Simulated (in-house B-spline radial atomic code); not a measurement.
# Mt⁶⁷⁺: excited configurations

How much energy does it take to promote electrons of Mt⁶⁷⁺ to other shells? Each configuration is solved by itself and compared with the reference.

The numbers are computed with in-house B-spline radial atomic code version 1 (Dirac-Hartree-Fock, average of configuration, Fermi nucleus, basis-set limit), except any that are marked as measured or tabulated.

**1. What is computed**

- element: meitnerium (Z = 109)
- charge: +67
- electrons: 42
- configuration: [Kr] 4d6
- Hamiltonian: Dirac-Coulomb
- nucleus: Fermi, rms radius 6.020 fm

The outer shells:

[Kr] 4d6
```
[Kr] core
4d [↑↓][↑ ][↑ ][↑ ][↑ ]
```

The boxes draw the filling by Hund's rule, which heavy ions in jj coupling don't follow; these runs average over all states of the configuration.

Input settings:

```ini
Z = 109
electrons = 42.0
configuration = [Kr] 4d6
hamiltonian = dirac
method = hf
spin_polarised = False
nucleus = fermi
rms_radius = 6.019619753085271
mass_number = 277
atomic_mass = 277.153525
speed_of_light = 137.035999084
```

The reference is known from an earlier run: -40101.696809 hartree in all. Up to eight levels, counted from the top:

```tsv
orbital	occupation	energy (eV)	<r> (bohr)
3p3/2	4	-10862.0	0.1245
3d3/2	4	-10144.5	0.1064
3d5/2	6	-9735.19	0.1123
4s1/2	2	-6305.82	0.2262
4p1/2	2	-6075.72	0.2208
4p3/2	4	-5304.43	0.2528
4d3/2	2.4	-4977.53	0.2401
4d5/2	3.6	-4838.90	0.2483
```

**2. Run with [Kr] 4d5 7s1**

Settings: those of step 1 with these lines changed.

```diff
@@ -2,3 +2,3 @@
 electrons = 42.0
-configuration = [Kr] 4d6
+configuration = [Kr] 4d5 7s1
 hamiltonian = dirac
```

The program writes no log. Results of the run, from its result record (rounded, main fields):

```text
{
  "status": "converged",
  "iterations": 8,
  "energy [hartree]": {"total": -39982.0308259, "kinetic": 56755.889012, "nuclear": -103104.457896, "coulomb": 6828.4763736, "exact_exchange": -461.938315568},
  "breit [hartree]": {"gaunt": 76.34538, "retardation": -7.591995, "frequency_dependence": -2.263442},
  "qed [hartree]": {"self_energy": 74.9157, "uehling": -25.33155, "wichmann_kroll": 1.575032},
  "recoil [hartree]": 0.04216656,
  "total_with_corrections [hartree]": -39864.3395339,
  "orbitals [hartree, bohr; first row names the columns]": [
    ["name", "occ", "eps", "<r>"],
    ["1s1/2", 2.0, -6725.0984, 0.010342],
    ["2s1/2", 2.0, -1478.9678, 0.042412],
    ["2p1/2", 2.0, -1440.5851, 0.033231],
    ["2p3/2", 4.0, -1098.3466, 0.046011],
    ["3s1/2", 2.0, -504.58609, 0.11087],
    ["3p1/2", 2.0, -486.98027, 0.1028],
    ["3p3/2", 4.0, -401.9499, 0.12436],
    ["3d3/2", 4.0, -375.67231, 0.10627],
    ["3d5/2", 6.0, -360.59613, 0.11222],
    ["4s1/2", 2.0, -233.84456, 0.22562],
    ["4p1/2", 2.0, -225.36671, 0.22021],
    ["4p3/2", 4.0, -196.84077, 0.25198],
    ["4d3/2", 2.0, -185.01636, 0.23914],
    ["4d5/2", 3.0, -179.87984, 0.24731],
    ["7s1/2", 1.0, -60.147724, 0.84903]
  ],
  "sum_r [bohr^k]": {"-1": 946.5839, "1": 6.347984, "2": 1.944014},
  "energy_minus_base [hartree]": 119.665983,
  "energy_minus_base_with_corrections [hartree]": 119.577447
}
```

Wall time 0.59 s (1 thread, shared host).

energy_minus_base is the energy less that of the reference run.

**3. [Ar] 3d10 4s2 4p5 4d6 7g1**

Settings: those of step 2 with these lines changed.

```diff
@@ -2,3 +2,3 @@
 electrons = 42.0
-configuration = [Kr] 4d5 7s1
+configuration = [Ar] 3d10 4s2 4p5 4d6 7g1
 hamiltonian = dirac
```

Results of the run:

```text
{
  "status": "converged",
  "iterations": 8,
  "energy [hartree]": {"total": -39945.7898265, "kinetic": 56664.2784021, "nuclear": -102971.476888, "coulomb": 6820.47644607, "exact_exchange": -459.067787124},
  "breit [hartree]": {"gaunt": 76.0822, "retardation": -7.559321, "frequency_dependence": -2.245507},
  "qed [hartree]": {"self_energy": 74.79466, "uehling": -25.29859, "wichmann_kroll": 1.572851},
  "recoil [hartree]": 0.04219799,
  "total_with_corrections [hartree]": -39828.4013345,
  "orbitals [hartree, bohr; first row names the columns]": [
    ["name", "occ", "eps", "<r>"],
    ["1s1/2", 2.0, -6725.913, 0.010342],
    ["2s1/2", 2.0, -1479.2154, 0.042408],
    ["2p1/2", 2.0, -1440.9194, 0.033229],
    ["2p3/2", 4.0, -1098.5621, 0.04601],
    ["3s1/2", 2.0, -504.64213, 0.11087],
    ["3p1/2", 2.0, -487.03179, 0.10287],
    ["3p3/2", 4.0, -401.99367, 0.12449],
    ["3d3/2", 4.0, -375.77855, 0.10625],
    ["3d5/2", 6.0, -360.6996, 0.11221],
    ["4s1/2", 2.0, -233.67505, 0.22562],
    ["4p1/2", 1.6667, -225.48223, 0.22012],
    ["4p3/2", 3.3333, -196.98135, 0.25181],
    ["4d3/2", 2.4, -184.95092, 0.23917],
    ["4d5/2", 3.6, -179.81632, 0.2473],
    ["7g7/2", 0.44444, -48.487808, 0.90133],
    ["7g9/2", 0.55556, -48.371978, 0.90412]
  ],
  "sum_r [bohr^k]": {"-1": 945.3631, "1": 6.404323, "2": 2.065904},
  "energy_minus_base [hartree]": 155.906983,
  "energy_minus_base_with_corrections [hartree]": 155.515647
}
```

Wall time 0.87 s (1 thread, shared host).

**4. Run with [Ar] 3d10 4s2 4p5 4d6 6p1**

Settings: those of step 3 with these lines changed.

```diff
@@ -2,3 +2,3 @@
 electrons = 42.0
-configuration = [Ar] 3d10 4s2 4p5 4d6 7g1
+configuration = [Ar] 3d10 4s2 4p5 4d6 6p1
 hamiltonian = dirac
```

Results of the run:

```text
{
  "status": "converged",
  "iterations": 8,
  "energy [hartree]": {"total": -39976.4710579, "kinetic": 56705.8086887, "nuclear": -103066.101704, "coulomb": 6843.24771364, "exact_exchange": -459.425756671},
  "breit [hartree]": {"gaunt": 76.17894, "retardation": -7.57469, "frequency_dependence": -2.250201},
  "qed [hartree]": {"self_energy": 74.81054, "uehling": -25.30118, "wichmann_kroll": 1.573069},
  "recoil [hartree]": 0.04217706,
  "total_with_corrections [hartree]": -39858.9924005,
  "orbitals [hartree, bohr; first row names the columns]": [
    ["name", "occ", "eps", "<r>"],
    ["1s1/2", 2.0, -6725.0962, 0.010342],
    ["2s1/2", 2.0, -1478.5353, 0.04241],
    ["2p1/2", 2.0, -1440.2147, 0.03323],
    ["2p3/2", 4.0, -1097.8982, 0.046013],
    ["3s1/2", 2.0, -504.10311, 0.11088],
    ["3p1/2", 2.0, -486.48386, 0.10288],
    ["3p3/2", 4.0, -401.47426, 0.12451],
    ["3d3/2", 4.0, -375.22978, 0.10628],
    ["3d5/2", 6.0, -360.15959, 0.11223],
    ["4s1/2", 2.0, -233.23648, 0.22566],
    ["4p1/2", 1.6667, -225.04241, 0.22015],
    ["4p3/2", 3.3333, -196.55515, 0.25185],
    ["4d3/2", 2.4, -184.5089, 0.23924],
    ["4d5/2", 3.6, -179.37826, 0.24738],
    ["6p1/2", 0.33333, -83.441348, 0.59888],
    ["6p3/2", 0.66667, -76.937998, 0.65068]
  ],
  "sum_r [bohr^k]": {"-1": 946.2312, "1": 6.135963, "2": 1.592189},
  "energy_minus_base [hartree]": 125.225751,
  "energy_minus_base_with_corrections [hartree]": 124.924581
}
```

It took 0.75 s on 1 thread, shared host.

Radial density 4πr²n(r) and radial functions P(r) = rR(r):

```tsv
r (bohr)	4πr²n	4p3/2	4d5/2	6p3/2
0.00112	69.31	0.0165	0.0001	0.0081
0.00167	100.9	0.0332	0.0004	0.0164
0.00249	138.0	0.0660	0.0011	0.0326
0.00372	172.9	0.1284	0.0035	0.0634
0.00555	191.5	0.2408	0.0105	0.1187
0.00829	183.6	0.4283	0.0303	0.2108
0.0124	163.3	0.6998	0.0839	0.3428
0.0185	172.7	0.9882	0.2153	0.4794
0.0276	212.4	1.0729	0.4959	0.5066
0.0412	202.6	0.5769	0.9694	0.2364
0.0616	175.4	-0.6193	1.4469	-0.3593
0.0920	205.4	-1.4994	1.2525	-0.6694
0.137	124.6	-0.3684	-0.2540	0.1366
0.205	83.68	1.9561	-2.0742	0.8542
0.306	46.23	2.0161	-1.9203	-0.6465
0.458	3.061	0.5314	-0.5477	-0.4407
0.684	2.648	0.0281	-0.0351	1.6222
1.02	0.2366	0.0002	-0.0003	0.5424
1.52	0.0001643	0.0000	0.0000	0.0150
2.28	1.482e-10	0.0000	0.0000	0.0000
```

On the record's full grid the radial density has clear maxima near r = 0.0056, 0.034, 0.092, 0.68 bohr.

X-ray form factor of the spherical density:

```tsv
sinθ/λ (1/Å)	f (electrons)
0	42.000
0.1	41.883
0.2	41.540
0.3	40.989
0.4	40.259
0.6	38.395
0.8	36.200
1	33.844
1.4	28.976
1.8	24.343
2.5	18.303
4	11.828
6	6.955
```

**5. [Ar] 3d10 4s2 4p5 4d6 5f1**

Settings: those of step 4 with these lines changed.

```diff
@@ -2,3 +2,3 @@
 electrons = 42.0
-configuration = [Ar] 3d10 4s2 4p5 4d6 6p1
+configuration = [Ar] 3d10 4s2 4p5 4d6 5f1
 hamiltonian = dirac
```

Results of the run:

```text
{
  "status": "converged",
  "iterations": 8,
  "energy [hartree]": {"total": -39998.186406, "kinetic": 56716.3352645, "nuclear": -103131.455261, "coulomb": 6876.60702515, "exact_exchange": -459.673434383},
  "breit [hartree]": {"gaunt": 76.11857, "retardation": -7.568666, "frequency_dependence": -2.244875},
  "qed [hartree]": {"self_energy": 74.7903, "uehling": -25.29747, "wichmann_kroll": 1.572782},
  "recoil [hartree]": 0.04217116,
  "total_with_corrections [hartree]": -39880.7735952,
  "orbitals [hartree, bohr; first row names the columns]": [
    ["name", "occ", "eps", "<r>"],
    ["1s1/2", 2.0, -6724.4331, 0.010342],
    ["2s1/2", 2.0, -1477.7145, 0.042408],
    ["2p1/2", 2.0, -1439.4231, 0.033228],
    ["2p3/2", 4.0, -1097.0607, 0.04601],
    ["3s1/2", 2.0, -503.21497, 0.11089],
    ["3p1/2", 2.0, -485.59356, 0.10289],
    ["3p3/2", 4.0, -400.60147, 0.12453],
    ["3d3/2", 4.0, -374.35222, 0.10629],
    ["3d5/2", 6.0, -359.28327, 0.11225],
    ["4s1/2", 2.0, -232.48747, 0.22579],
    ["4p1/2", 1.6667, -224.28523, 0.2203],
    ["4p3/2", 3.3333, -195.84472, 0.25208],
    ["4d3/2", 2.4, -183.79031, 0.23948],
    ["4d5/2", 3.6, -178.67044, 0.24765],
    ["5f5/2", 0.42857, -101.24748, 0.41437],
    ["5f7/2", 0.57143, -100.51257, 0.41835]
  ],
  "sum_r [bohr^k]": {"-1": 946.8307, "1": 5.922265, "2": 1.341375},
  "energy_minus_base [hartree]": 103.510403,
  "energy_minus_base_with_corrections [hartree]": 103.143386
}
```

Run time: 0.79 s. Hardware: 1 thread, shared host.

**6. Configuration [Kr] 4d5 5p1**

Settings: those of step 5 with these lines changed.

```diff
@@ -2,3 +2,3 @@
 electrons = 42.0
-configuration = [Ar] 3d10 4s2 4p5 4d6 5f1
+configuration = [Kr] 4d5 5p1
 hamiltonian = dirac
```

Results of the run:

```text
{
  "status": "converged",
  "iterations": 8,
  "energy [hartree]": {"total": -40041.4589442, "kinetic": 56820.195204, "nuclear": -103281.928928, "coulomb": 6883.02986206, "exact_exchange": -462.755082306},
  "breit [hartree]": {"gaunt": 76.47723, "retardation": -7.61348, "frequency_dependence": -2.272666},
  "qed [hartree]": {"self_energy": 74.89302, "uehling": -25.31746, "wichmann_kroll": 1.574374},
  "recoil [hartree]": 0.04214289,
  "total_with_corrections [hartree]": -39923.6757872,
  "orbitals [hartree, bohr; first row names the columns]": [
    ["name", "occ", "eps", "<r>"],
    ["1s1/2", 2.0, -6723.4098, 0.010342],
    ["2s1/2", 2.0, -1477.439, 0.042414],
    ["2p1/2", 2.0, -1439.0418, 0.033233],
    ["2p3/2", 4.0, -1096.8511, 0.046014],
    ["3s1/2", 2.0, -503.24197, 0.11089],
    ["3p1/2", 2.0, -485.63884, 0.10281],
    ["3p3/2", 4.0, -400.64836, 0.12439],
    ["3d3/2", 4.0, -374.32631, 0.1063],
    ["3d5/2", 6.0, -359.26202, 0.11226],
    ["4s1/2", 2.0, -232.71602, 0.22577],
    ["4p1/2", 2.0, -224.24975, 0.22034],
    ["4p3/2", 4.0, -195.77254, 0.25223],
    ["4d3/2", 2.0, -183.90733, 0.23943],
    ["4d5/2", 3.0, -178.78258, 0.2476],
    ["5p1/2", 0.33333, -127.72389, 0.38755],
    ["5p3/2", 0.66667, -115.51136, 0.43027]
  ],
  "sum_r [bohr^k]": {"-1": 948.2116, "1": 5.918571, "2": 1.336756},
  "energy_minus_base [hartree]": 60.2378651,
  "energy_minus_base_with_corrections [hartree]": 60.2411939
}
```

It took 0.61 s on 1 thread, shared host.

**7. All configurations in order**

| net move | configuration | energy above the reference (eV) | with Breit, QED, recoil (eV) | largest <r> (bohr) |
| --- | --- | --- | --- | --- |
| 4d → 5p | [Kr] 4d5 5p1 | 1639.16 | 1639.25 | 0.430 |
| 4p → 5f | [Ar] 3d10 4s2 4p5 4d6 5f1 | 2816.66 | 2806.67 | 0.418 |
| 4d → 7s | [Kr] 4d5 7s1 | 3256.28 | 3253.87 | 0.849 |
| 4p → 6p | [Ar] 3d10 4s2 4p5 4d6 6p1 | 3407.57 | 3399.37 | 0.651 |
| 4p → 7g | [Ar] 3d10 4s2 4p5 4d6 7g1 | 4242.45 | 4231.80 | 0.904 |

Quantum defects of the promoted electron, δ = n − ζ/√(−2ε) with ζ = 68 and ε its orbital energy in hartree:

| promotion | δ |
| --- | --- |
| 4d → 5p | 0.603 |
| 4p → 5f | 0.211 |
| 4d → 7s | 0.800 |
| 4p → 6p | 0.594 |
| 4p → 7g | 0.090 |

**Reading.** At the bottom stands 4d → 5p (1639.16 eV), at the top 4p → 7g (4242.45 eV). Of those tabulated, the defect is largest for 7s (0.80) and least for 7g (0.09); at this charge much of the defect is relativistic. Two partly filled shells share a symmetry and can mix in the average, which may lower the energy, for: 4p → 6p. These are averages over configurations, without correlation, not spectroscopic levels.
